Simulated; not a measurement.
# DyGaH4: what a guessed cell relaxes into, part 2 of 2

The task: take a trial cell of DyGaH4 to zero force and stress.

DFT PBE, scalar-relativistic, plane waves, PAW; 4f electrons in the core of a trivalent norm-conserving potential. The steps go on from the part before.

## 4. Another rough relaxation

The end of the coarse run is made exact in the group found at a tolerance of 0.06 Å and reduced to its primitive cell.

input.yaml reads:

```yaml
crystal:
  lattice:
    - [0.0, 3.1297295955, 3.1297295955]
    - [3.1297295955, 0.0, 3.1297295955]
    - [3.1297295955, 3.1297295955, 0.0]
  atoms:
    - { symbol: Dy, position: [0.0, 0.0, 0.0] }
    - { symbol: Ga, position: [0.25, 0.25, 0.25] }
    - { symbol: H, position: [0.6296944514, 0.6296944514, 0.1109166458] }
    - { symbol: H, position: [0.6296944514, 0.1109166458, 0.6296944514] }
    - { symbol: H, position: [0.6296944514, 0.6296944514, 0.6296944514] }
    - { symbol: H, position: [0.1109166458, 0.6296944514, 0.6296944514] }
basis:
  ecutwfc: 630
kpoints:
  mp_grid: { grid: [6, 6, 6] }
hamiltonian:
  xc: pbe
  pseudopotentials:
    kind: paw
    paw: { Dy: "pseudopotentials/pbe/nc/lanthanide_3plus/Dy.nc.paw" }
scf:
  occupations: { method: gaussian, width: 0.1 }
  lower_state_search: "off"
output:
  forces: true
  stress: true
  eigenvalues: true
relax:
  adjacent_minimum: "off"
  f_tol: 0.04
  max_steps: 70
  cell: { stress_tol: 0.4 }
```

On the command line:

```sh
dft run input.yaml --threads 1 --pin off --max-ram 2560MiB --backend cpu --events-out ev --progress --plain --runs-dir out
```

Log, cut to the lines that bear on the results:

```text
Warning: RAYON_NUM_THREADS=1 ignored (pool sized by the plan → 1); use --threads N
Dy: read from a norm-conserving record beside PAW files; such a site has no one-centre terms, and under a hybrid no exact exchange with its core (scaled_semilocal), whatever hamiltonian.pseudopotentials.frozen_core_exchange says
[...]
Pseudopotentials: kind: paw
Pseudopotential: Dy, nc, valence charge 11, recommended cutoff 625.861884 eV (normal), <dir>
Pseudopotential: Ga, paw, valence charge 13, recommended cutoff 420 eV (normal), Ga.paw
Pseudopotential: H, paw, valence charge 1, recommended cutoff 420 eV (normal), H.paw
Functional definition: PBE
[...]
Crystal: 6 atoms, lattice volume = 61.313 Å³
Basis set: ecut = 630 eV, 2229 PW (Γ), exchange–correlation on 80×80×80 points (8 copies of the dense FFT grid, shifted against one another)
[...]
--- Band table (eV; the first three rows and the last of 16) ---
  k-point 0: bands = ["-39.2022", "-15.0236", "-15.0236", "-15.0236", "-6.8025", "-6.8025", "-6.7976", "-6.7976", "-6.7976", "-1.1785", "6.4250", "6.4250", "6.4250", "7.3479", "9.6370", "9.6370", "9.6370", "10.3607", "10.3607", "15.7945"]
[...]
--- Relaxed structure (1 steps of the walk, 1 accepted, 1 SCFs on fresh bases) ---
  F+E_penalty+E_count = -5025.16995659 eV   max|allowed force component| = 4.057e-3 eV/Å   (the final SCF, on the basis selected at the relaxed cell)
  cell:  # Å, volume = 61.3127 Å³
    - [0.0, 3.1297295955, 3.1297295955]
    - [3.1297295955, 0.0, 3.1297295955]
    - [3.1297295955, 3.1297295955, 0.0]
  atoms:
    - { symbol: Dy, position: [0.0, 0.0, 0.0] }
    - { symbol: Ga, position: [0.25, 0.25, 0.25] }
    - { symbol: H, position: [0.6296944514, 0.6296944514, 0.11091664579999994] }
    - { symbol: H, position: [0.6296944514, 0.11091664579999994, 0.6296944514] }
    - { symbol: H, position: [0.6296944514, 0.6296944514, 0.6296944514] }
    - { symbol: H, position: [0.11091664579999994, 0.6296944514, 0.6296944514] }
```

It took 18 s on 1 thread of Intel Xeon at 2.50GHz (Skylake/Cascade Lake), shared host; peak memory 0.35 GiB.

Relaxation path:

```
step  E - E(step 1) (eV/cell)  largest force component (eV/Å)  pressure (GPa)  volume (Å³)
   1                   0.0000                          0.0041           -0.39        61.31
   2                   0.0000                          0.0041           -0.39        61.31
```

Step 1 is the start. Step 2 repeats the geometry before it on a plane-wave basis chosen anew for that cell, so its energy need not be comparable with the rows above.

Lengths and angles in the start's conventional setting:

|  | before | after | change |
| --- | --- | --- | --- |
| a (Å) | 6.259 | 6.259 | 0.0 % |
| b (Å) | 6.259 | 6.259 | 0.0 % |
| c (Å) | 6.259 | 6.259 | 0.0 % |
| volume (Å³/atom) | 10.22 | 10.22 | 0.0 % |
| shortest distance (Å) | 2.130 | 2.130 | 0.0 % |
| space group (0.01 Å) | F-43m | F-43m | same |

The run keeps the 24 symmetry operations of the start, so it could not have lowered the symmetry.

## 5. Relaxation on the finer mesh

The end of the coarse run is made exact in the group found at a tolerance of 0.06 Å and reduced to its primitive cell.

input.yaml reads:

```yaml
crystal:
  lattice:
    - [0.0, 3.1297295955, 3.1297295955]
    - [3.1297295955, 0.0, 3.1297295955]
    - [3.1297295955, 3.1297295955, 0.0]
  atoms:
    - { symbol: Dy, position: [0.0, 0.0, 0.0] }
    - { symbol: Ga, position: [0.75, 0.75, 0.75] }
    - { symbol: H, position: [0.3703055486, 0.3703055486, 0.3703055486] }
    - { symbol: H, position: [0.8890833542, 0.3703055486, 0.3703055486] }
    - { symbol: H, position: [0.3703055486, 0.8890833542, 0.3703055486] }
    - { symbol: H, position: [0.3703055486, 0.3703055486, 0.8890833542] }
basis:
  ecutwfc: 630
kpoints:
  mp_grid: { grid: [10, 10, 10] }
hamiltonian:
  xc: pbe
  pseudopotentials:
    kind: paw
    paw: { Dy: "pseudopotentials/pbe/nc/lanthanide_3plus/Dy.nc.paw" }
scf:
  occupations: { method: gaussian, width: 0.1 }
output:
  forces: true
  stress: true
  eigenvalues: true
relax:
  adjacent_minimum: "off"
  f_tol: 0.01
  max_steps: 80
  cell: { stress_tol: 0.05 }
```

On the command line:

```sh
dft run input.yaml --threads 1 --pin off --max-ram 2560MiB --backend cpu --events-out ev --progress --plain --runs-dir out
```

Log:

```text
Warning: RAYON_NUM_THREADS=1 ignored (pool sized by the plan → 1); use --threads N
Dy: read from a norm-conserving record beside PAW files; such a site has no one-centre terms, and under a hybrid no exact exchange with its core (scaled_semilocal), whatever hamiltonian.pseudopotentials.frozen_core_exchange says
[... 10 set-up lines as earlier in the session ...]
Crystal: 6 atoms, lattice volume = 61.313 Å³
Basis set: ecut = 630 eV, 2229 PW (Γ), exchange–correlation on 80×80×80 points (8 copies of the dense FFT grid, shifted against one another)
Bands: 20, of which v1, the nominal top of the filled ones, is band 14 counted from 1 (13 counted from 0)
[... 1 set-up line as earlier in the session ...]
Space group: F-43m (ITA 216), of the structure as read, at distance tolerance 3.9e-5 Å
k-points: 47 of 1000 (time reversal used)
[... 9 set-up lines as earlier in the session ...]
SCF iter   1: F=—  HF=-5026.022079 eV  |F-HF|=—  |Δ(HF+E_count)|=         —  Δρ=5.97e-2  dr2=2.64e0  ethr=3.10e-3  ⟨swp⟩=6.2  Hψ=5130  notcnv=0
preconditioner: auto → Kerker (q_TF=auto, 2.394 Å⁻¹)  [metal: Δε(μ)=0.063 eV  Ē_g=14.654 eV  σ=0.100 eV  W_gap=0.34  n_scr=14 (ndim 8)  ℏωp=24.2 eV  f_vac=0.000  D(μ)=0.67/eV (n_scr^D=0)]
SCF iter   2: F=—  HF=-5025.366841 eV  |F-HF|=—  |Δ(HF+E_count)|=   6.55e-1  Δρ=2.00e-2  dr2=4.52e-1  ethr=3.10e-3  ⟨swp⟩=3.0  Hψ=2139  notcnv=0  defer=71
preconditioner: auto → none  [insulator: Δε(μ)=0.128 eV  Ē_g=15.482 eV  σ=0.100 eV  W_gap=0.61  n_scr=14 (ndim 8)  ℏωp=24.2 eV  f_vac=0.000  D(μ)=0.56/eV (n_scr^D=0)  ε∞_Penn≈3.4]
SCF iter   3: F=—  HF=-5025.192222 eV  |F-HF|=—  |Δ(HF+E_count)|=   1.75e-1  Δρ=8.08e-3  dr2=4.17e-2  ethr=1.62e-3  ⟨swp⟩=2.9  Hψ=1691  notcnv=0  defer=72
SCF iter   4: F=—  HF=-5025.176186 eV  |F-HF|=—  |Δ(HF+E_count)|=   1.60e-2  Δρ=2.34e-3  dr2=1.32e-3  ethr=1.49e-4  ⟨swp⟩=2.9  Hψ=1890  notcnv=0  defer=72
SCF iter   5: F=—  HF=-5025.180232 eV  |F-HF|=—  |Δ(HF+E_count)|=   4.05e-3  Δρ=1.18e-3  dr2=5.00e-4  ethr=4.72e-6  ⟨swp⟩=3.0  Hψ=1770  notcnv=0  defer=72
SCF iter   6: F=—  HF=-5025.180702 eV  |F-HF|=—  |Δ(HF+E_count)|=   4.70e-4  Δρ=2.87e-4  dr2=7.50e-5  ethr=1.79e-6  ⟨swp⟩=3.0  Hψ=1740  notcnv=0  defer=72
SCF iter   7: F=—  HF=-5025.180684 eV  |F-HF|=—  |Δ(HF+E_count)|=   1.81e-5  Δρ=5.47e-5  dr2=1.54e-6  ethr=2.68e-7  ⟨swp⟩=2.5  Hψ=1337  notcnv=0  defer=72
SCF iter   8: F=-5025.180684 eV  HF=-5025.180684 eV  |F-HF|=7.78e-9  |Δ(HF+E_count)|=   8.04e-8  Δρ=8.93e-6  dr2=2.41e-8  ethr=3.57e-10  ⟨swp⟩=11.5  Hψ=6754  notcnv=0
SCF 1 converged in 8 iterations: F = -5025.180684 eV  dr2 = 2.41e-8
relax step   1: F+E_penalty+E_count = -5025.18068382 eV  Δ(F+E_penalty+E_count) = +0.000e0 eV  max|allowed force component| = 4.321e-3 eV/Å  Δτ_max = 0.0000 Å  P = -0.575 GPa  Ω = 61.313 Å³  (8 SCF iters, dr2 threshold 1.00e-7 eV, accepted)
Crystal: 6 atoms, lattice volume = 60.481 Å³
Basis set: ecut = 630 eV, 2109 PW (Γ), exchange–correlation on 80×80×80 points (8 copies of the dense FFT grid, shifted against one another)
[... 2 set-up lines as earlier in the session ...]
iter 1 solved again at ethr=1.53e-6 eV; its pass at ethr=3.10e-3 eV (dr2=4.27e-4 eV) is discarded
SCF iter   1: F=—  HF=-5025.181763 eV  |F-HF|=—  |Δ(HF+E_count)|=         —  Δρ=7.99e-4  dr2=4.94e-4  ethr=1.53e-6  ⟨swp⟩=3.0  Hψ=5982  notcnv=0
preconditioner: auto → none  [insulator: Δε(μ)=0.101 eV  Ē_g=16.003 eV  σ=0.100 eV  W_gap=0.52  n_scr=14 (ndim 8)  ℏωp=24.3 eV  f_vac=0.000  D(μ)=0.83/eV (n_scr^D=0)  ε∞_Penn≈3.3]
SCF iter   2: F=—  HF=-5025.181598 eV  |F-HF|=—  |Δ(HF+E_count)|=   1.65e-4  Δρ=3.38e-4  dr2=4.99e-5  ethr=1.53e-6  ⟨swp⟩=2.1  Hψ=1493  notcnv=0
SCF iter   3: F=—  HF=-5025.181581 eV  |F-HF|=—  |Δ(HF+E_count)|=   1.70e-5  Δρ=1.84e-4  dr2=1.71e-5  ethr=1.78e-7  ⟨swp⟩=2.3  Hψ=1472  notcnv=0
SCF iter   4: F=—  HF=-5025.181579 eV  |F-HF|=—  |Δ(HF+E_count)|=   2.46e-6  Δρ=5.10e-5  dr2=8.53e-7  ethr=6.12e-8  ⟨swp⟩=2.0  Hψ=1450  notcnv=0
iter 5 did not close the SCF: its close was put off for the readings that it lacked (scf_convergence_deferred on its scf_iter line)
SCF iter   5: F=-5025.181579 eV  HF=-5025.181579 eV  |F-HF|=1.11e-7  |Δ(HF+E_count)|=   1.77e-7  Δρ=1.94e-5  dr2=2.02e-7  ethr=3.05e-9  ⟨swp⟩=3.2  Hψ=1904  notcnv=0
SCF iter   6: F=-5025.181579 eV  HF=-5025.181579 eV  |F-HF|=5.07e-10  |Δ(HF+E_count)|=   1.31e-8  Δρ=1.98e-6  dr2=1.94e-9  ethr=7.22e-10  ⟨swp⟩=5.4  Hψ=4993  notcnv=0
SCF 2 converged in 6 iterations: F = -5025.181579 eV  dr2 = 1.94e-9
relax step   2: F+E_penalty+E_count = -5025.18157873 eV  Δ(F+E_penalty+E_count) = -8.949e-4 eV  max|allowed force component| = 3.785e-4 eV/Å  Δτ_max = 0.0023 Å  P = +0.371 GPa  Ω = 60.481 Å³  energy of the carried Pulay correction = +3.095e-4 eV  (6 SCF iters, dr2 threshold 6.00e-7 eV, accepted)
Crystal: 6 atoms, lattice volume = 60.805 Å³
Basis set: ecut = 630 eV, 2133 PW (Γ), exchange–correlation on 80×80×80 points (8 copies of the dense FFT grid, shifted against one another)
iter 1 solved again at ethr=3.73e-7 eV; its pass at ethr=3.10e-3 eV (dr2=1.04e-4 eV) is discarded
SCF iter   1: F=—  HF=-5025.181856 eV  |F-HF|=—  |Δ(HF+E_count)|=         —  Δρ=3.11e-4  dr2=7.27e-5  ethr=3.73e-7  ⟨swp⟩=3.0  Hψ=5740  notcnv=0
preconditioner: auto → none  [insulator: Δε(μ)=0.110 eV  Ē_g=16.010 eV  σ=0.100 eV  W_gap=0.56  n_scr=14 (ndim 8)  ℏωp=24.3 eV  f_vac=0.000  D(μ)=0.80/eV (n_scr^D=0)  ε∞_Penn≈3.3]
SCF iter   2: F=—  HF=-5025.181832 eV  |F-HF|=—  |Δ(HF+E_count)|=   2.39e-5  Δρ=1.32e-4  dr2=7.62e-6  ethr=2.60e-7  ⟨swp⟩=2.0  Hψ=1434  notcnv=0
SCF iter   3: F=—  HF=-5025.181830 eV  |F-HF|=—  |Δ(HF+E_count)|=   2.57e-6  Δρ=7.17e-5  dr2=2.66e-6  ethr=2.72e-8  ⟨swp⟩=2.3  Hψ=1532  notcnv=0
iter 4 did not close the SCF: its close was put off for the readings that it lacked (scf_convergence_deferred on its scf_iter line)
SCF iter   4: F=-5025.181829 eV  HF=-5025.181829 eV  |F-HF|=1.25e-8  |Δ(HF+E_count)|=   3.85e-7  Δρ=1.97e-5  dr2=1.27e-7  ethr=9.51e-9  ⟨swp⟩=2.1  Hψ=1484  notcnv=0
iter 5 did not close the SCF: its close was put off for the readings that it lacked (scf_convergence_deferred on its scf_iter line)
SCF iter   5: F=-5025.181829 eV  HF=-5025.181829 eV  |F-HF|=1.80e-8  |Δ(HF+E_count)|=   2.75e-8  Δρ=7.20e-6  dr2=2.96e-8  ethr=4.53e-10  ⟨swp⟩=3.2  Hψ=1971  notcnv=0
SCF iter   6: F=-5025.181829 eV  HF=-5025.181829 eV  |F-HF|=9.00e-11  |Δ(HF+E_count)|=   2.82e-9  Δρ=7.51e-7  dr2=2.86e-10  ethr=1.06e-10  ⟨swp⟩=4.2  Hψ=4593  notcnv=0
SCF 3 converged in 6 iterations: F = -5025.181829 eV  dr2 = 2.86e-10
relax step   3: F+E_penalty+E_count = -5025.18182920 eV  Δ(F+E_penalty+E_count) = -2.505e-4 eV  max|allowed force component| = 4.719e-4 eV/Å  Δτ_max = 0.0001 Å  P = -0.002 GPa  Ω = 60.805 Å³  energy of the carried Pulay correction = +1.884e-4 eV  (6 SCF iters, dr2 threshold 3.44e-7 eV, accepted)
[... 1 set-up line as earlier in the session ...]
iter 1 solved again at ethr=8.84e-8 eV; its pass at ethr=3.10e-3 eV (dr2=2.48e-5 eV) is discarded
SCF iter   1: F=—  HF=-5025.181646 eV  |F-HF|=—  |Δ(HF+E_count)|=         —  Δρ=1.69e-5  dr2=1.38e-8  ethr=8.84e-8  ⟨swp⟩=4.9  Hψ=8723  notcnv=0
preconditioner: auto → none  [insulator: Δε(μ)=0.110 eV  Ē_g=16.002 eV  σ=0.100 eV  W_gap=0.56  n_scr=14 (ndim 8)  ℏωp=24.3 eV  f_vac=0.000  D(μ)=0.80/eV (n_scr^D=0)  ε∞_Penn≈3.3]
SCF iter   2: F=—  HF=-5025.181646 eV  |F-HF|=—  |Δ(HF+E_count)|=   5.03e-7  Δρ=8.35e-6  dr2=3.05e-9  ethr=4.94e-11  ⟨swp⟩=3.9  Hψ=2339  notcnv=0
SCF iter   3: F=—  HF=-5025.181646 eV  |F-HF|=—  |Δ(HF+E_count)|=   1.09e-8  Δρ=8.14e-7  dr2=1.07e-10  ethr=1.09e-11  ⟨swp⟩=2.3  Hψ=1627  notcnv=0
iter 4 did not close the SCF: its close was put off for the readings that it lacked (scf_convergence_deferred on its scf_iter line)
SCF iter   4: F=-5025.181646 eV  HF=-5025.181646 eV  |F-HF|=2.73e-12  |Δ(HF+E_count)|=  6.73e-11  Δρ=1.82e-7  dr2=1.26e-11  ethr=1.00e-12  ⟨swp⟩=3.1  Hψ=1793  notcnv=0
iter 5 did not close the SCF: its close was put off for the readings that it lacked (scf_convergence_deferred on its scf_iter line)
SCF iter   5: F=-5025.181646 eV  HF=-5025.181646 eV  |F-HF|=0.00e0  |Δ(HF+E_count)|=    0.00e0  Δρ=8.19e-8  dr2=1.33e-12  ethr=1.00e-12  ⟨swp⟩=1.4  Hψ=1018  notcnv=0
iter 6 did not close the SCF: its close was put off for the readings that it lacked (scf_convergence_deferred on its scf_iter line)
SCF iter   6: F=-5025.181646 eV  HF=-5025.181646 eV  |F-HF|=3.64e-12  |Δ(HF+E_count)|=    0.00e0  Δρ=6.45e-9  dr2=1.38e-14  ethr=1.00e-12  ⟨swp⟩=1.6  Hψ=1080  notcnv=0
iter 7 did not close the SCF: its close was put off for the readings that it lacked (scf_convergence_deferred on its scf_iter line)
SCF iter   7: F=-5025.181646 eV  HF=-5025.181646 eV  |F-HF|=2.73e-12  |Δ(HF+E_count)|=    0.00e0  Δρ=3.21e-9  dr2=4.50e-15  ethr=1.00e-12  ⟨swp⟩=1.3  Hψ=972  notcnv=0
SCF iter   8: F=-5025.181646 eV  HF=-5025.181646 eV  |F-HF|=9.09e-13  |Δ(HF+E_count)|=    0.00e0  Δρ=1.30e-9  dr2=5.15e-16  ethr=1.00e-12  ⟨swp⟩=4.3  Hψ=3676  notcnv=0
SCF 4 converged in 8 iterations: F = -5025.181646 eV  dr2 = 5.15e-16
relax step   4: F+E_penalty+E_count = -5025.18164650 eV  Δ(F+E_penalty+E_count) = +1.827e-4 eV  max|allowed force component| = 4.701e-4 eV/Å  Δτ_max = 0.0000 Å  P = -0.008 GPa  Ω = 60.805 Å³  stress off target by 8.44e-3 GPa  SCF on the basis re-selected at this cell (its energy is not comparable with the rows above)  (8 SCF iters)
basis re-selected at this cell: Δ(F+E_penalty+E_count) = +1.827e-4 eV, ΔP = -0.006 GPa vs the last step (what re-selecting the basis moved, of the pressure what is left beyond the Pulay correction that the steps carried, after the strain that the cell walked since its last selection, with what the two solves' SCF thresholds leave and, on support functions, any second-order correction that the steps lacked; it is no measure of the basis error at this ecutwfc). This SCF's stress stands 8.44e-3 GPa from its target on what of the cell is left free (relax.cell.stress_tol is 5.00e-2 GPa) and its largest allowed force component is 4.70e-4 eV/Å (relax.f_tol is 1.00e-2 eV/Å): within both
SCF converged after 8 iterations
Free energy (F): -5025.181646 eV
Harris-Foulkes:  -5025.181646 eV  (|F-HF|=9.09e-13)
Internal energy: -5025.177654 eV  (E = F + TS)
E sigma→0 (E₀):  -5025.179650 eV
Entropy (-TS):   -0.003993 eV (-0.665 meV/atom)
Fermi energy:    8.352156 eV
--- Per-component energies (eV) ---
  E_band       = -188.378783
  E_kinetic    = 452.623667
  E_local      = -2672.998518  (includes V_loc(G=0)·N_el)
  E_nonlocal   = 449.116771
  E_hartree    = 1145.400785
  E_xc         = -402.921881
  E_vxc        = -305.349099  (∫ρ·V_xc dr)
  E_paw        = -1984.207441  (= ΣΔE_a)
  E_vpaw       = -402.573115  (= ΣTr[D̂ρ^β])
  E_aug_tail   = -0.000058  (compensation charges beyond the density's cutoff)
  E_ewald      = -2012.190978
  E_smearing   = -0.003993  (= −TS)
  E_closure    = -0.000000  (closes the sum)
  Σ components = -5025.181646   (vs F -5025.181646, Δ=0.00e0)
--- Forces (eV/Å), atoms counted from 1 ---
  atom   1  Dy    -0.00000000    -0.00000000    -0.00000000
  atom   2  Ga     0.00000000     0.00000000     0.00000000
  atom   3  H     -0.00047007    -0.00047007    -0.00047007
  atom   4  H     -0.00047007     0.00047007     0.00047007
  atom   5  H      0.00047007    -0.00047007     0.00047007
  atom   6  H      0.00047007     0.00047007    -0.00047007
  max |Σ_I F_I| component: 3.32e-17 eV/Å
--- Stress (GPa, compression-positive) ---
       -0.008436      -0.000000      -0.000000
       -0.000000      -0.008436       0.000000
       -0.000000       0.000000      -0.008436
  P = ⅓ Tr σ = -0.0084 GPa (-0.084 kbar)
--- Band table (eV; the first three rows and the last of 47) ---
  k-point 0: bands = ["-39.0587", "-14.8878", "-14.8878", "-14.8878", "-6.7262", "-6.7262", "-6.7199", "-6.7199", "-6.7199", "-1.1329", "6.5025", "6.5025", "6.5025", "7.4531", "9.7414", "9.7414", "9.7414", "10.4714", "10.4714", "15.9165"]
  k-point 1: bands = ["-39.0584", "-14.8984", "-14.8890", "-14.8890", "-6.7294", "-6.7294", "-6.7237", "-6.7175", "-6.7175", "-0.9941", "5.7511", "6.5457", "6.5457", "7.9075", "9.2086", "9.2086", "10.0753", "11.2278", "11.2278", "15.7880"]
  k-point 2: bands = ["-39.0576", "-14.9257", "-14.8919", "-14.8919", "-6.7337", "-6.7333", "-6.7333", "-6.7155", "-6.7155", "-0.5920", "4.6990", "6.5988", "6.5988", "8.0353", "8.7998", "8.7998", "11.1022", "12.3004", "12.3004", "14.0936"]
  k-point 46: bands = ["-39.0545", "-14.9688", "-14.9455", "-14.9220", "-6.7578", "-6.7507", "-6.7494", "-6.7184", "-6.7135", "2.4401", "3.1799", "3.5222", "5.3805", "8.0016", "9.5230", "10.8200", "10.8712", "12.8786", "13.6675", "14.2381"]
--- Relaxed structure (3 steps of the walk, 3 accepted, 1 SCFs on fresh bases) ---
  F+E_penalty+E_count = -5025.18164650 eV   max|allowed force component| = 4.701e-4 eV/Å   (the final SCF, on the basis selected at the relaxed cell)
  cell:  # Å, volume = 60.8049 Å³
    - [3.5158067026979576e-33, 3.12106457473384, 3.12106457473384]
    - [3.12106457473384, 6.267307600461575e-33, 3.12106457473384]
    - [3.12106457473384, 3.12106457473384, 6.0125389988167966e-33]
  atoms:
    - { symbol: Dy, position: [-4.330254976518087e-21, 3.608545813765122e-21, -5.051964139270616e-21] }
    - { symbol: Ga, position: [0.7499999999999999, 0.7499999999999999, 0.7499999999999999] }
    - { symbol: H, position: [0.3701004986299598, 0.3701004986299598, 0.3701004986299598] }
    - { symbol: H, position: [0.88969850411012, 0.3701004986299598, 0.37010049862995986] }
    - { symbol: H, position: [0.3701004986299598, 0.88969850411012, 0.37010049862995986] }
    - { symbol: H, position: [0.3701004986299598, 0.3701004986299598, 0.88969850411012] }
```

It took 72 s on 1 thread of Intel Xeon at 2.50GHz (Skylake/Cascade Lake), shared host; peak memory 0.41 GiB.

Relaxation path:

| step | E - E(step 1) (eV/cell) | largest force component (eV/Å) | pressure (GPa) | volume (Å³) |
| --- | --- | --- | --- | --- |
| 1 | 0.0000 | 0.0043 | -0.57 | 61.31 |
| 2 | -0.0009 | 0.0004 | 0.37 | 60.48 |
| 3 | -0.0011 | 0.0005 | 0.00 | 60.80 |
| 4 | -0.0010 | 0.0005 | -0.01 | 60.80 |

Step 1 is the start. Step 4 repeats the geometry before it on a plane-wave basis chosen anew for that cell, so its energy need not be comparable with the rows above.

Lengths and angles in the start's conventional setting:

|  | before | after | change |
| --- | --- | --- | --- |
| a (Å) | 6.259 | 6.242 | -0.3 % |
| b (Å) | 6.259 | 6.242 | -0.3 % |
| c (Å) | 6.259 | 6.242 | -0.3 % |
| volume (Å³/atom) | 10.22 | 10.13 | -0.8 % |
| shortest distance (Å) | 2.130 | 2.120 | -0.4 % |
| space group (0.01 Å) | F-43m | F-43m | same |

Forces and stress were held to the start's 24 operations: a distortion of lower symmetry was not tested.

## 6. Results

This closing draws on all 2 parts. Changes of volume or cell count from the first structure of part 1.

| quantity | value |
| --- | --- |
| symmetry at the end (tolerance 0.05 Å) | space group F-43m (No. 216) |
| conventional cell | a = 6.242 Å, b = 6.242 Å, c = 6.242 Å, α = 90.00°, β = 90.00°, γ = 90.00° |
| volume | 10.13 Å³/atom |
| energy over the elements (uncorrected; H, N, O, F and Cl as molecules) | +0.41 eV/atom |
| gap on the mesh | none (metal) |

In words: The space group F-43m (No. 216) is kept, and the volume per atom shrinks by 12.0 % from the first guess. The formation energy is positive, so the separate elements lie lower. No finished test with a distortion of lower symmetry is shown, so the end may be a saddle point. These runs have no spin-orbit coupling; with Dy it would split and shift bands. The lanthanide's 4f electrons sit in the core of its potential, so it is trivalent by construction and shows no f bands or moments.

Counted by bands, a gap of 0.02 eV stays open on the mesh in one run that reads as metallic: the smearing reaches across it.
